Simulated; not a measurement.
**Ag3Sb: how the settings move a single-point run**

Aim: see which settings change the result for Ag3Sb, by how much, and at what cost.

Computed with an electronic-structure code (reference: DFT, PBE, PAW with the program's default frozen-core files, scalar-relativistic, unless a step's input says otherwise).

### 1 The structure to begin with

Symmetry: Pmm2, No. 25, orthorhombic system. Conventional cell: a = 2.990 Å, b = 4.820 Å, c = 5.225 Å, α = 90.00°, β = 90.00°, γ = 90.00°. Around Ag (site symmetry mm2) lie 8 Ag at 2.94 to 2.99 Å and 4 Sb at 3.01 Å. Ag (site symmetry mm2) has 10 Ag at 2.92 to 3.10 Å and 2 Sb at 3.03 Å as nearest neighbours. Ag (site symmetry mm2) has 8 Ag at 2.92 to 3.10 Å and 4 Sb at 2.97 Å as nearest neighbours. Sb (site symmetry mm2) has 10 Ag at 2.97 to 3.03 Å and 2 Sb at 2.99 Å as nearest neighbours.

Coordinates:

```
CELL_PARAMETERS angstrom
2.99000 0.00000 0.00000
0.00000 4.82000 0.00000
0.00000 0.00000 5.22500
ATOMIC_POSITIONS crystal
Ag 0.50000 0.00000 0.50000
Ag 0.00000 0.50000 0.35000
Ag 0.50000 0.50000 0.83000
Sb 0.00000 0.00000 0.00000
```

### 2 The reference run

Input file input.yaml:

```yaml
crystal:
  lattice:
    - [2.99, 0.0, 0.0]
    - [0.0, 4.82, 0.0]
    - [0.0, 0.0, 5.225]
  atoms:
    - { symbol: Ag, position: [0.5, 0.0, 0.5] }
    - { symbol: Ag, position: [0.0, 0.5, 0.35] }
    - { symbol: Ag, position: [0.5, 0.5, 0.83] }
    - { symbol: Sb, position: [0.0, 0.0, 0.0] }
kpoints:
  mp_grid: { grid: [14, 9, 8] }
  band_path:
    path:
      - [0.0, 0.0, 0.0]
      - [0.5, 0.0, 0.0]
      - [0.5, 0.5, 0.0]
      - [0.0, 0.5, 0.0]
      - [0.0, 0.0, 0.0]
      - [0.0, 0.0, 0.5]
      - [0.5, 0.0, 0.5]
      - [0.5, 0.5, 0.5]
      - [0.0, 0.5, 0.5]
    npoints: 14
scf:
  occupations: { method: fermi_dirac, width: 0.05 }
hamiltonian:
  xc: pbe
  pseudopotentials: { kind: paw }
output:
  forces: true
  stress: true
  eigenvalues: true
  efg: { contact_densities: true }
  populations: true
  bader: true
  dos: { projected: true, de: 0.2, e_range: [-14, 8] }
  write_density: true
  write_potential: true
  elf: true
  volumetric_format: npy
```

The run is started by

```
dft run input.yaml --threads 1 --pin off --max-ram 3072MiB --backend cpu --events-out ev --progress --plain --runs-dir out
```

The main lines of its log:

```text
[...]
Basis set: ecut = 420 eV, 1441 PW (Γ), exchange–correlation on 40×72×72 points (8 copies of the dense FFT grid, shifted against one another)
[...]
k-points: 200 of 1008 (time reversal used)
[...]
SCF iter   1: F=—  HF=-29255.707216 eV  |F-HF|=—  |Δ(HF+E_count)|=         —  Δρ=2.05e-3  dr2=5.43e-3  ethr=1.77e-3  ⟨swp⟩=6.5  Hψ=34227  notcnv=0  defer=55
preconditioner: auto → Kerker (q_TF=auto, 2.708 Å⁻¹)  [metal: Δε(μ)=0.008 eV  Ē_g=15.331 eV  σ=0.050 eV  W_gap=0.04  n_scr=22 (ndim 8)  ℏωp=29.6 eV  f_vac=0.000  D(μ)=1.22/eV (n_scr^D=4)]
SCF iter   2: F=—  HF=-29255.707114 eV  |F-HF|=—  |Δ(HF+E_count)|=   1.02e-4  Δρ=1.21e-3  dr2=2.44e-3  ethr=7.54e-6  ⟨swp⟩=1.9  Hψ=12568  notcnv=0  defer=221
[...]
SCF iter   6: F=—  HF=-29255.706666 eV  |F-HF|=—  |Δ(HF+E_count)|=   2.92e-7  Δρ=1.59e-5  dr2=2.42e-7  ethr=3.34e-9  ⟨swp⟩=2.1  Hψ=13010  notcnv=0  defer=221
SCF iter   7: F=-29255.706666 eV  HF=-29255.706666 eV  |F-HF|=1.60e-8  |Δ(HF+E_count)|=   6.88e-8  Δρ=4.73e-6  dr2=2.71e-8  ethr=1.39e-10  ⟨swp⟩=12.7  Hψ=60263  notcnv=0
[...]
SCF converged after 7 iterations
Free energy (F): -29255.706666 eV
[...]
E sigma→0 (E₀):  -29255.701805 eV
[...]
Fermi energy:    16.436644 eV
[...]
  P = ⅓ Tr σ = 6.2875 GPa (62.875 kbar)
[...]
```

Run time: 1.9 min. Hardware: 1 thread of Arm Neoverse V1, shared host.

### 3 Again, with chi_scale 0.3, hubbard.sites [{species: Ag, l: d, u_eff: 1.0}], hubbard.double_counting fll, accuracy low

input.yaml, as its differences from that of step 2:

```diff
@@ -26,2 +26,3 @@
   occupations: { method: fermi_dirac, width: 0.05 }
+  initial_density: { chi_scale: 0.3 }
 hamiltonian:
@@ -29,2 +30,3 @@
   pseudopotentials: { kind: paw }
+  hubbard: { sites: [{ species: Ag, l: d, u_eff: 1.0 }], double_counting: fll }
 output:
@@ -35,7 +37,2 @@
   populations: true
-  bader: true
-  dos: { projected: true, de: 0.2, e_range: [-14, 8] }
-  write_density: true
-  write_potential: true
-  elf: true
-  volumetric_format: npy
+accuracy: low
```

The run is started by

```
dft run input.yaml --threads 1 --pin off --max-ram 3072MiB --backend cpu --events-out ev --progress --plain --runs-dir out
```

The program printed (excerpt; [...] marks lines left out):

```text
Ag: projections on atomic orbitals take those of the free atom [Ar 3d10] 4s2 4p6 4d10 5s1, of charge +0.00 (hamiltonian.pseudopotentials.projection_atoms); the dataset's partial waves leave at most 1.2e-5 of an orbital's norm unspanned inside its sphere
Sb: projections on atomic orbitals take those of the free atom [Kr] 4d10 5s2 5p3, of charge +0.00 (hamiltonian.pseudopotentials.projection_atoms); the dataset's partial waves leave at most 3.6e-6 of an orbital's norm unspanned inside its sphere
Ag, Sb: output.efg is read without spin–orbit coupling, which moves field gradients at and beside such atoms by some per cent and up to a factor of two; PAW files take it under magnetization.noncollinear and magnetization.spin_orbit
[...]
Pseudopotentials: kind: paw
Pseudopotential: Ag, paw, valence charge 19, recommended cutoff 420 eV (normal)
Pseudopotential: Sb, paw, valence charge 15, recommended cutoff 420 eV (normal)
Functional definition: PBE
[...]
Crystal: 4 atoms, lattice volume = 75.302 Å³
Basis set: ecut = 420 eV, 1441 PW (Γ), exchange–correlation on 40×72×72 points (8 copies of the dense FFT grid, shifted against one another)
Bands: 44, of which v1, the nominal top of the filled ones, is band 36 counted from 1 (35 counted from 0)
Symmetry: 4 space group operations
Space group: Pmm2 (ITA 25), of the structure as read, at distance tolerance 4.2e-5 Å
k-points: 200 of 1008 (time reversal used)
[...]
SCF iter   1: F=—  HF=-29256.072251 eV  |F-HF|=—  |Δ(HF+E_count)|=         —  Δρ=3.95e-2  dr2=1.92e0  ethr=2.66e-3  ⟨swp⟩=1.1  Hψ=42440  notcnv=0
[...]
SCF iter   9: F=-29255.487677 eV  HF=-29255.487677 eV  |F-HF|=2.34e-8  |Δ(HF+E_count)|=   6.56e-8  Δρ=7.85e-6  dr2=5.56e-8  ethr=1.39e-10  ⟨swp⟩=10.3  Hψ=40468  notcnv=0
[...]
NSCF: frozen V_eff on 113 k-points
SCF converged after 9 iterations
Free energy (F): -29255.487677 eV
[...]
E sigma→0 (E₀):  -29255.482886 eV
Entropy (-TS):   -0.009582 eV (-2.396 meV/atom)
Fermi energy:    16.396191 eV
[...]
--- Forces (eV/Å), atoms counted from 1 ---
  atom   1  Ag     0.00000000     0.00000000    -0.04699150
  atom   2  Ag     0.00000000     0.00000000    -0.08271995
  atom   3  Ag     0.00000000     0.00000000    -0.12223768
  atom   4  Sb     0.00000000     0.00000000     0.25195106
[...]
--- Stress (GPa, compression-positive) ---
        9.260520       0.000000       0.000000
        0.000000       5.403745       0.000000
        0.000000       0.000000       5.677692
  P = ⅓ Tr σ = 6.7807 GPa (67.807 kbar)
--- Band table (eV; the first three rows and the last of 200) ---
[...]
Occupation matrices written to <dir>
--- Löwdin populations: 4 sites ---
  site symbol       q [e]
     0     Ag     18.6730
     1     Ag     18.8128
     2     Ag     18.6703
     3     Sb     15.4051
  spilling = 0.006094 (of n_electrons = 72.000000)
```

Run time: 1.9 min. Hardware: 1 thread of Arm Neoverse V1, shared host.

Changing the start and Hubbard U moves the energy by +54.7 meV/atom, and the pressure goes from 6.3 to 6.8 GPa. The U term adds an energy of its own, so the shift says nothing about which run is better.

### 4 Variant: preconditioner resta, mixing.algorithm broyden, mixing.beta 0.1

input.yaml, as its differences from that of step 2:

```diff
@@ -26,2 +26,3 @@
   occupations: { method: fermi_dirac, width: 0.05 }
+  mixing: { preconditioner: resta, algorithm: broyden, beta: 0.1 }
 hamiltonian:
@@ -35,7 +36 @@
   populations: true
-  bader: true
-  dos: { projected: true, de: 0.2, e_range: [-14, 8] }
-  write_density: true
-  write_potential: true
-  elf: true
-  volumetric_format: npy
```

The run is started by

```
dft run input.yaml --threads 1 --pin off --max-ram 3072MiB --backend cpu --events-out ev --progress --plain --runs-dir out
```

The program printed (excerpt; [...] marks lines left out):

```text
Ag, Sb: output.efg is read without spin–orbit coupling, which moves field gradients at and beside such atoms by some per cent and up to a factor of two; PAW files take it under magnetization.noncollinear and magnetization.spin_orbit
[...]
[... 4 set-up lines as earlier in the session ...]
[...]
Crystal: 4 atoms, lattice volume = 75.302 Å³
Basis set: ecut = 420 eV, 1441 PW (Γ), exchange–correlation on 40×72×72 points (8 copies of the dense FFT grid, shifted against one another)
Bands: 44, of which v1, the nominal top of the filled ones, is band 36 counted from 1 (35 counted from 0)
[... 2 set-up lines as earlier in the session ...]
[...]
Free energy (F): -29255.706666 eV
[...]
E sigma→0 (E₀):  -29255.701805 eV
Entropy (-TS):   -0.009722 eV (-2.430 meV/atom)
Fermi energy:    16.436650 eV
[...]
--- Forces (eV/Å), atoms counted from 1 ---
  atom   1  Ag     0.00000000     0.00000000    -0.04537383
  atom   2  Ag     0.00000000     0.00000000    -0.09084795
  atom   3  Ag     0.00000000     0.00000000    -0.10866029
  atom   4  Sb     0.00000000     0.00000000     0.24488357
[...]
--- Stress (GPa, compression-positive) ---
        8.917210       0.000000       0.000000
        0.000000       4.868072       0.000000
        0.000000       0.000000       5.077052
  P = ⅓ Tr σ = 6.2874 GPa (62.874 kbar)
--- Band table (eV; the first three rows and the last of 200) ---
[...]
--- Löwdin populations: 4 sites ---
  site symbol       q [e]
     0     Ag     18.6643
     1     Ag     18.8004
     2     Ag     18.6613
     3     Sb     15.4130
  spilling = 0.006402 (of n_electrons = 72.000000)
```

It took 1.7 min on 1 thread of Arm Neoverse V1, shared host.

With the changed mixing the energy agrees within 0.5 meV/atom.

### 5 Comparison

```tsv
run	ending	energy change	pressure (GPa)	gap (eV)	force (eV/Å)	cycles	time
reference	converged	0	6.3	0.00	0.24	7	1.9 min
1: chi_scale 0.3, hubbard.sites [{species: Ag, l: d, u_eff: 1.0}], hubbard.double_counting fll, accuracy low	converged	+54.7 meV/atom (U changed: no physical gain or loss)	6.8	0.00	0.25	9	1.9 min
2: preconditioner resta, mixing.algorithm broyden, mixing.beta 0.1	converged	0.0 meV/atom	6.3	0.00	0.24	10	1.7 min
```

Times don't compare one to one where runs were asked for different outputs or read a saved state (see the inputs); cycles may leave out searches for a lower state.

Residual by cycle in the longest SCF loop of each run; runs are numbered as in the table. The quantity is the density residual dr2, in eV.

```tsv
cycle	reference	run 1	run 2
1	0.00543	1.92	0.00543
2	0.00244	0.709	0.0026
3	3.1e-4	0.107	3.8e-4
4	1.8e-5	0.00651	2.1e-4
5	2.4e-6	6.0e-4	4.1e-5
6	2.4e-7	6.8e-5	1.2e-5
7	2.7e-8	1.4e-5	6.6e-6
8	-	7.9e-7	6.7e-7
9	-	5.6e-8	1.8e-7
10	-	-	8.0e-8
```

**Reading.** «preconditioner resta, mixing.algorithm broyden, mixing.beta 0.1» leaves the energy as it was. A changed U is a change of model: its shifts are not errors of convergence.
